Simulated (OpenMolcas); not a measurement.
# Nb²⁺ among point charges: CASSCF and CASPT2 levels and susceptibility

How does a field of 6 point charges split the states of Nb²⁺, and what χT follows?

Program: OpenMolcas 26.06. Level of theory: state-averaged CASSCF and CASPT2, spin-orbit coupling by RASSI with atomic mean-field integrals. These are calculated values, not measurements, unless marked.

### Step 1. Starting point

```
Species                           : Nb²⁺ (niobium, Z = 41, 39 electrons)
Basis                             : ANO-RCC-VTZP [7s6p4d2f1g], 68 functions
Scalar Hamiltonian                : DKH2, point nucleus
Inactive shells                   : 1s 2s 2p 3s 3p 3d 4s 4p
Active space                      : 3 electrons in 5 orbitals (4d)
Some configurations of this space : 4d3
Orbitals                          : optimised for each spin and parity, averaged over all roots
```

The outer shells:

4d3
```
4d [↑ ][↑ ][↑ ][  ][  ]
```

The ion sits among 6 point charges of -0.65 e arranged as an octahedron (Oh), 1.81 Å from the ion.

Each step is its own input file, run in one work folder so that later steps find the files of earlier ones. Labels, J, g values, rates, χT and fits are worked out afterwards by a script from the matrices that RASSI stores. The input lists half of the charges; inversion (Group=XYZ) makes the rest.

### Step 2. Basis and integrals

The input, a.inp:

```
&GATEWAY
Coord
1

Nb 0.0 0.0 0.0
Basis=ANO-RCC-VTZP
Group=XYZ
NoMove
AngMom=0.0 0.0 0.0
AMFI
XField
3 Angstrom 0
1.810000 0.000000 0.000000 -0.650000
0.000000 1.810000 0.000000 -0.650000
0.000000 0.000000 1.810000 -0.650000
&SEWARD
```

Command:

```console
> OMP_NUM_THREADS=1 MOLCAS_MEM=1689 MOLCAS_PROJECT=a pymolcas a.inp > a.log
```

What it wrote:

```text
Basis set label: NB.ANO-RCC...7S6P4D2F1G.

      Electronic valence basis set:
      ------------------
      Associated Effective Charge  41.000000 au
      Associated Actual Charge     41.000000 au
      Nuclear Model: Point charge

      Shell  nPrim  nBasis  Cartesian Spherical Contaminant
         s      21       7        X
         p      18       6        X
         d      13       4                 X
         f       6       2                 X
         g       4       1                 X
                  Relativistic Douglas-Kroll-Hess integrals:
                    - DKH order of Hamiltonian: 2
                    - DKH order of Properties : 0
                  Atomic mean-field integrals
```

### Step 3. Reference wave functions, quartets of even parity, 10 roots

The input, a.inp:

```
&RASSCF
FileOrb=start.orb
Symmetry=1
Spin=4
nActEl=3 0 0
Inactive=9 9
Ras2=5 0
CIRoot=10 10 1
SDav=10
CIMx=300
Iter=120 100
PrWF=0.3
OrbListing=Nothing
MaxOrb=0
>>> COPY $Project.JobIph JOB001
```

start.orb holds the contracted functions of the basis, ordered by shell, or the orbitals of the step before.

What it wrote, cut to the lines that bear on the results:

```text
[...]
      Number of active orbitals                  5
[...]
      Spin quantum number                      1.5
[...]
      Active orbitals                            5   0
[...]
      Number of CSFs                            10
      Number of root(s) required                10
[...]
      Convergence after 12 iterations
[...]
      Natural orbitals and occupation numbers for root  1
      sym 1:   1.000000   1.000000  -0.000000   1.000000  -0.000000
      Natural orbitals and occupation numbers for root  2
      sym 1:   0.002970   0.997030   0.002970   1.000000   0.997030
      Natural orbitals and occupation numbers for root  3
      sym 1:   1.000000   0.034119   0.965881   0.965881   0.034119
::    RASSCF root number  1 Total energy:  -3818.47182050
::    RASSCF root number  2 Total energy:  -3818.42144291
::    RASSCF root number  3 Total energy:  -3818.42144291
[...]
::    RASSCF root number  7 Total energy:  -3818.39452578
::    RASSCF root number  8 Total energy:  -3818.35060437
::    RASSCF root number  9 Total energy:  -3818.35060437
::    RASSCF root number 10 Total energy:  -3818.35060437
```

### Step 4. Reference wave functions, doublets of even parity, 40 roots

The input, a.inp:

```
&RASSCF
FileOrb=start.orb
Symmetry=1
Spin=2
nActEl=3 0 0
Inactive=9 9
Ras2=5 0
CIRoot=40 40 1
SDav=40
CIMx=300
Iter=120 100
PrWF=0.3
OrbListing=Nothing
MaxOrb=0
>>> COPY $Project.JobIph JOB002
```

Command:

```console
> OMP_NUM_THREADS=1 MOLCAS_MEM=1689 MOLCAS_PROJECT=a pymolcas a.inp > a.log
```

What it wrote, cut to the lines that bear on the results:

```text
[...]
      Number of active orbitals                  5
[...]
      Spin quantum number                      0.5
[...]
      Active orbitals                            5   0
[...]
      Number of CSFs                            40
      Number of root(s) required                40
[...]
      Convergence after 12 iterations
[...]
      Natural orbitals and occupation numbers for root  1
      sym 1:   0.007747   0.970075   1.008714   0.977245   0.036219
      Natural orbitals and occupation numbers for root  2
      sym 1:   0.036219   1.000614   0.961976   0.993445   0.007747
      Natural orbitals and occupation numbers for root  3
      sym 1:   0.016453   0.998868   0.979380   0.992263   0.013036
::    RASSCF root number  1 Total energy:  -3818.41784822
::    RASSCF root number  2 Total energy:  -3818.41784822
::    RASSCF root number  3 Total energy:  -3818.41575907
[...]
::    RASSCF root number 27 Total energy:  -3818.31246955
::    RASSCF root number 28 Total energy:  -3818.30201664
::    RASSCF root number 29 Total energy:  -3818.30201664
::    RASSCF root number 30 Total energy:  -3818.30201664
```

### Step 5. State interaction with spin-orbit coupling

The input, a.inp:

```
&RASSI
NrOfJobIphs=2 10 40
1 2 3 4 5 6 7 8 9 10
1 2 3 4 5 6 7 8 9 10 11 12 13 14 15 16 17 18 19 20 21 22 23 24 25 26 27
28 29 30 31 32 33 34 35 36 37 38 39 40
IphNames
JOB001
JOB002
EJob
SpinOrbit
DIPRint=1.0
SOCoupling=1000.0
Subsets=2
Property=9
'ANGMOM' 1 'ANGMOM' 2 'ANGMOM' 3 'MLTPL  1' 1 'MLTPL  1' 2 'MLTPL  1' 3
'AMFI' 1 'AMFI' 2 'AMFI' 3
SOProperty=3
'ANGMOM' 1 'ANGMOM' 2 'ANGMOM' 3
```

What it wrote, cut to the lines that bear on the results:

```text
SPIN-FREE ENERGIES:
  (Shifted by EMIN (a.u.) =      -3818.4718204966)
 SF State       Relative EMIN(au)   Rel lowest level(eV)    D:o, cm**(-1)      L_eff
     1             0.0000000000        0.0000000000              0.0000         3.0
     2             0.0503775882        1.3708440100          11056.6026         3.0
     3             0.0503775882        1.3708440100          11056.6026         3.0
     4             0.0503775882        1.3708440100          11056.6026         3.0
    11             0.0539722722        1.4686603453          11845.5445         3.9
    12             0.0539722727        1.4686603588          11845.5447         3.9
    13             0.0560614224        1.5255090177          12304.0600         3.9
    14             0.0560614224        1.5255090177          12304.0600         3.9
    15             0.0560614228        1.5255090303          12304.0601         3.9
    16             0.0769262349        2.0932694911          16883.3571         3.6
[...]
Eigenvalues of complex Hamiltonian:
   -----------------------------------
  (Shifted by EMIN (a.u.) =      -3818.4718204966)
 SO State       Relative EMIN(au)   Rel lowest level(eV)    D:o, cm**(-1)     J-value
     1            -0.0003344393        0.0000000000              0.0000         2.5
     2            -0.0003344393        0.0000000000              0.0000         2.7
     3            -0.0003344393        0.0000000000              0.0000         2.8
     4            -0.0003344393        0.0000000000              0.0000         2.6
     5             0.0486826599        1.3338232191          10758.0098         3.0
     6             0.0486826599        1.3338232191          10758.0098         3.0
     7             0.0486826600        1.3338232221          10758.0098         2.6
     8             0.0486826600        1.3338232221          10758.0098         2.6
     9             0.0493136931        1.3509945067          10896.5056         2.5
    10             0.0493136931        1.3509945067          10896.5056         2.5
    11             0.0499382534        1.3679896589          11033.5807         2.6
[...]
```

Time for these steps: 15 s (1 thread, shared host).

States without spin-orbit coupling:

```
state  degeneracy  E (cm-1)  free-ion L (%)
  4A2           1         0         F (100)
  4T2           3     11057         F (100)
   2E           2     11846          G (63)
  2T1           3     12304          G (42)
  2T2           3     16883          D (47)
  4T1           3     16964          F (64)
  2A1           1     20764         G (100)
  2T1           3     23269          H (52)
  2T2           3     23395          G (60)
   2E           2     24349          D (50)
  4T1           3     26604          P (64)
  2T1           3     27921          H (39)
  2T2           3     32230          F (58)
  2A2           1     33160         F (100)
  2T1           3     34973          H (68)
  2T2           3     37268          D (28)
   2E           2     38984          D (63)
  2T1           3     41985          F (72)
   2E           2     54631          D (69)
  2T2           3     55357          D (83)
```

With spin-orbit coupling:

```tsv
E (cm-1)	Degeneracy	Label	2S+1	g
0.0	4	Γ8	4	
10758	4	Γ8	4	
10897	2	Γ7	4	2.81 2.81 2.81
11034	4	Γ8	4	
11126	2	Γ6	4	2.24 2.24 2.24
12040	4	Γ8	2	
12379	4	Γ8	2	
12522	2	Γ6	2	0.24 0.24 0.24
16421	2	Γ7	4	1.51 1.51 1.51
16531	4	Γ8	4	
17172	4	Γ8	4	
17232	2	Γ6	4	3.70 3.70 3.70
17323	4	Γ8	4	
17606	2	Γ7	2	1.86 1.86 1.86
20902	2	Γ6	2	2.46 2.46 2.46
23031	2	Γ6	2	0.55 0.55 0.55
23371	2	Γ7	2	0.09 0.09 0.09
23387	4	Γ8	2	
23422	4	Γ8	2	
24434	4	Γ8	2	
26548	4	Γ8	4	
26586	2	Γ6	4	3.19 3.19 3.19
26716	2	Γ7	4	2.08 2.08 2.08
26801	4	Γ8	4
```

Principal g values are given for doublets only; a zero marks a field direction without first-order Zeeman splitting.

Powder χT (cm³ K/mol): 1.64 at 2 K, 1.64 at 5 K, 1.64 at 10 K, 1.65 at 20 K, 1.65 at 50 K, 1.66 at 100 K, 1.67 at 150 K, 1.68 at 200 K, 1.69 at 250 K, 1.70 at 300 K.

Orbitals of the lowest block (energies include the constant potential of the surroundings):

```
shell     space  energy (hartree)  mean occupation  ⟨r²⟩ (bohr²)
   1s  inactive         -700.8042            2.000       0.00172
   2s  inactive         -100.3789            2.000        0.0292
   2p  inactive          -89.3952            6.000        0.0231
   3s  inactive          -17.5645            2.000         0.222
   3p  inactive          -13.8638            6.000         0.229
   3d  inactive           -7.7966           10.000         0.224
   4s  inactive           -2.2260            2.000          1.53
   4p  inactive           -1.1429            6.000          1.91
   4d      RAS2                              3.000          4.99
```

### Step 6. CASPT2: IPEA 0.25, imaginary shift 0.1 (closed shells correlated: 4s 4p)

The input, a.inp:

```
>>> COPY JOB001 $Project.JobIph
&CASPT2
Multistate=10 1 2 3 4 5 6 7 8 9 10
NoMult
Frozen=8 6
IPEA=0.25
Imaginary=0.1
MaxIter=60
WThr=0.0 0.3 0.05
PrWF=0.5
NoMix
>>> COPY JOB002 $Project.JobIph
&CASPT2
Multistate=40 1 2 3 4 5 6 7 8 9 10 11 12 13 14 15 16 17 18 19 20 21 22
23 24 25 26 27 28 29 30 31 32 33 34 35 36 37 38 39 40
NoMult
Frozen=8 6
IPEA=0.25
Imaginary=0.1
MaxIter=60
WThr=0.0 0.3 0.05
PrWF=0.5
NoMix
```

Command:

```console
> OMP_NUM_THREADS=1 MOLCAS_MEM=1689 MOLCAS_PROJECT=a pymolcas a.inp > a.log
```

What it wrote:

```text
Orbital specifications:
      -----------------------

      Symmetry species                           1   2
                                                ag  au
      Frozen orbitals                            8   6
      Inactive orbitals                          1   3
      Active orbitals                            5   0
      Secondary orbitals                        22  23
      Deleted orbitals                           0   0
      Number of basis functions                 36  32
Type of calculation                        SS-CASPT2
      Fock operator                              state-specific
      IPEA shift                                 0.25
      Real shift                                 0.00
      Imaginary shift                            0.10
      The input orbitals will be transformed to quasi-canonical
Reference energy:       -3818.4718204966
      E2 (Non-variational):      -0.2845085774
      Shift correction:          -0.0005399882
      E2 (Variational):          -0.2850485656
      Total energy:           -3818.7568690622
      Residual norm:              0.0000006861
      Reference weight:           0.93170
      Contributions to the CASPT2 correlation energy
      Active & Virtual Only:         -0.0210855117
      One Inactive Excited:          -0.1133571022
      Two Inactive Excited:          -0.1500659635
Reference energy:       -3818.4214429084
      E2 (Non-variational):      -0.2838577746
      Shift correction:          -0.0004542561
      E2 (Variational):          -0.2843120307
      Total energy:           -3818.7057549391
      Residual norm:              0.0000003087
      Reference weight:           0.93510
      Contributions to the CASPT2 correlation energy
      Active & Virtual Only:         -0.0196833113
      One Inactive Excited:          -0.1160621279
      Two Inactive Excited:          -0.1481123354
::    CASPT2 Root  1     Total energy:  -3818.75686906
::    CASPT2 Root  2     Total energy:  -3818.70575494
::    CASPT2 Root  3     Total energy:  -3818.70577416
::    CASPT2 Root  4     Total energy:  -3818.70576031
::    CASPT2 Root  5     Total energy:  -3818.68391798
::    CASPT2 Root  6     Total energy:  -3818.68397564
::    CASPT2 Root  7     Total energy:  -3818.68397665
::    CASPT2 Root  8     Total energy:  -3818.64251096
::    CASPT2 Root  9     Total energy:  -3818.64250146
::    CASPT2 Root 10     Total energy:  -3818.64281968
Orbital specifications:
      -----------------------

      Symmetry species                           1   2
                                                ag  au
      Frozen orbitals                            8   6
      Inactive orbitals                          1   3
      Active orbitals                            5   0
      Secondary orbitals                        22  23
      Deleted orbitals                           0   0
      Number of basis functions                 36  32
Type of calculation                        SS-CASPT2
      Fock operator                              state-specific
      IPEA shift                                 0.25
      Real shift                                 0.00
      Imaginary shift                            0.10
      The input orbitals will be transformed to quasi-canonical
Reference energy:       -3818.4178482244
      E2 (Non-variational):      -0.2994098347
      Shift correction:          -0.0013664073
      E2 (Variational):          -0.3007762421
      Total energy:           -3818.7186244665
      Residual norm:              0.0000001609
      Reference weight:           0.90986
      Contributions to the CASPT2 correlation energy
      Active & Virtual Only:         -0.0348581904
      One Inactive Excited:          -0.1121275024
      Two Inactive Excited:          -0.1524241420
Reference energy:       -3818.4178482239
      E2 (Non-variational):      -0.2997254991
      Shift correction:          -0.0013637008
      E2 (Variational):          -0.3010891999
      Total energy:           -3818.7189374238
      Residual norm:              0.0000001413
      Reference weight:           0.90980
      Contributions to the CASPT2 correlation energy
      Active & Virtual Only:         -0.0348370021
      One Inactive Excited:          -0.1124645910
      Two Inactive Excited:          -0.1524239060
::    CASPT2 Root  1     Total energy:  -3818.71862447
::    CASPT2 Root  2     Total energy:  -3818.71893742
::    CASPT2 Root  3     Total energy:  -3818.71778288
::    CASPT2 Root  4     Total energy:  -3818.71777452
::    CASPT2 Root  5     Total energy:  -3818.71798751
::    CASPT2 Root  6     Total energy:  -3818.70259569
::    CASPT2 Root  7     Total energy:  -3818.70257404
::    CASPT2 Root  8     Total energy:  -3818.70268894
::    CASPT2 Root  9     Total energy:  -3818.68003538
::    CASPT2 Root 10     Total energy:  -3818.66952046
::    CASPT2 Root 11     Total energy:  -3818.66715538
::    CASPT2 Root 12     Total energy:  -3818.66932075
::    CASPT2 Root 13     Total energy:  -3818.66317672
::    CASPT2 Root 14     Total energy:  -3818.66424051
::    CASPT2 Root 15     Total energy:  -3818.66375272
::    CASPT2 Root 16     Total energy:  -3818.66170714
::    CASPT2 Root 17     Total energy:  -3818.66315675
::    CASPT2 Root 18     Total energy:  -3818.64959940
::    CASPT2 Root 19     Total energy:  -3818.64967380
::    CASPT2 Root 20     Total energy:  -3818.64967252
::    CASPT2 Root 21     Total energy:  -3818.63482637
::    CASPT2 Root 22     Total energy:  -3818.63480790
::    CASPT2 Root 23     Total energy:  -3818.63403028
::    CASPT2 Root 24     Total energy:  -3818.63235041
::    CASPT2 Root 25     Total energy:  -3818.60808429
::    CASPT2 Root 26     Total energy:  -3818.60798412
::    CASPT2 Root 27     Total energy:  -3818.60710504
::    CASPT2 Root 28     Total energy:  -3818.60386103
::    CASPT2 Root 29     Total energy:  -3818.60025257
::    CASPT2 Root 30     Total energy:  -3818.60379659
```

This run: 9.3 s of run time, 1 thread, shared host.

SS-CASPT2: lowest energy less the reference's lowest, -0.2850 hartree; reference weights 0.898 to 0.935.

States without spin-orbit coupling:

```
state  degeneracy  E (cm-1)  free-ion L (%)
  4A2           1         0         F (100)
   2E           2      8359          G (63)
  2T1           3      8564          G (42)
  4T2           3     11216         F (100)
  2T2           3     11906          D (47)
  4T1           3     16002          F (64)
  2A1           1     16863         G (100)
  2T1           3     19358          H (52)
  2T2           3     20443          G (60)
   2E           2     20727          D (50)
  2T1           3     23532          H (39)
  4T1           3     25077          P (64)
  2T2           3     26845          F (58)
  2A2           1     27329         F (100)
  2T1           3     32733          H (68)
   2E           2     32769          D (63)
  2T2           3     33850          D (28)
  2T1           3     37383          F (72)
  2T2           3     48774          D (83)
   2E           2     49351          D (69)
```

With spin-orbit coupling:

```csv
E (cm-1),Degeneracy,Label,2S+1,g
0,4,Γ8,4,
8230,4,Γ8,2,
8440,4,Γ8,2,
8650,2,Γ6,2,0.42 0.42 0.42
11030,2,Γ7,4,2.53 2.53 2.53
11090,4,Γ8,4,
11440,2,Γ6,4,2.46 2.46 2.46
11450,4,Γ8,4,
12040,4,Γ8,2,
12150,2,Γ7,2,1.69 1.69 1.69
15980,2,Γ7,4,1.43 1.43 1.43
15980,4,Γ8,4,
16040,2,Γ6,4,3.39 3.39 3.39
16250,4,Γ8,4,
17240,2,Γ6,2,2.79 2.79 2.79
19140,2,Γ6,2,0.58 0.58 0.58
19530,4,Γ8,2,
20400,4,Γ8,2,
20430,2,Γ7,2,0.11 0.11 0.11
20940,4,Γ8,2,
23450,2,Γ6,2,0.85 0.85 0.85
23500,4,Γ8,2,
25160,2,Γ7,4,2.04 2.04 2.04
25220,4,Γ8,4,
```

Powder χT (cm³ K/mol): 1.64 at 2 K, 1.64 at 5 K, 1.64 at 10 K, 1.64 at 20 K, 1.65 at 50 K, 1.66 at 100 K, 1.67 at 150 K, 1.68 at 200 K, 1.69 at 250 K, 1.70 at 300 K.

### Step 7. The methods side by side

A. CASSCF
B. SS-CASPT2, IPEA 0.25, imaginary shift 0.1 (closed shells correlated: 4s 4p)

```
method  ground state  first state of that spin (cm-1)  first gap with spin-orbit (cm-1)  χT at 300 K
     A           4A2                        4T2 11060                           10758.0         1.70
     B           4A2                        4T2 11220                            8232.2         1.70
```

### Step 8. Results

```
                                            quantity                                                                        value
                                              method  SS-CASPT2, IPEA 0.25, imaginary shift 0.1 (closed shells correlated: 4s 4p)
                              spin-free ground state                                              4A2, 1-fold in its orbital part
first state of the same spin within the active space                                                            4T2 at 11200 cm⁻¹
                                        lowest level                                                                    4-fold Γ8
                                          next level                                                                  8232.2 cm⁻¹
                                         χT at 300 K                                                               1.70 cm³ K/mol
                           effective moment at 300 K                                                                      3.68 μB
```

Cost by method:

```
                                              method  time of its own steps  time with the reference
                                           A. CASSCF                   15 s                     15 s
B. SS-CASPT2, IPEA 0.25, imaginary shift 0.1, +4s 4p                  9.3 s                     24 s
```

Times are of one thread on a shared host.

The spin-free ground state (4A2) comes to 100 % from free-ion F terms and keeps the highest spin of the shell. χT at 300 K is 1.70, against 1.88 cm³ K/mol for the spin alone, so spin-orbit coupling lowers it. CASPT2 does not keep the components of a term degenerate, and the means are used. The field of point charges can differ much from that of real complexes. Point charges carry no covalency, so the field is a model and not that of real ligands.

Cost: of two timed runs behind this, the shorter took 9.3 s of wall time and the longer 15 s, on one thread (processor not recorded).
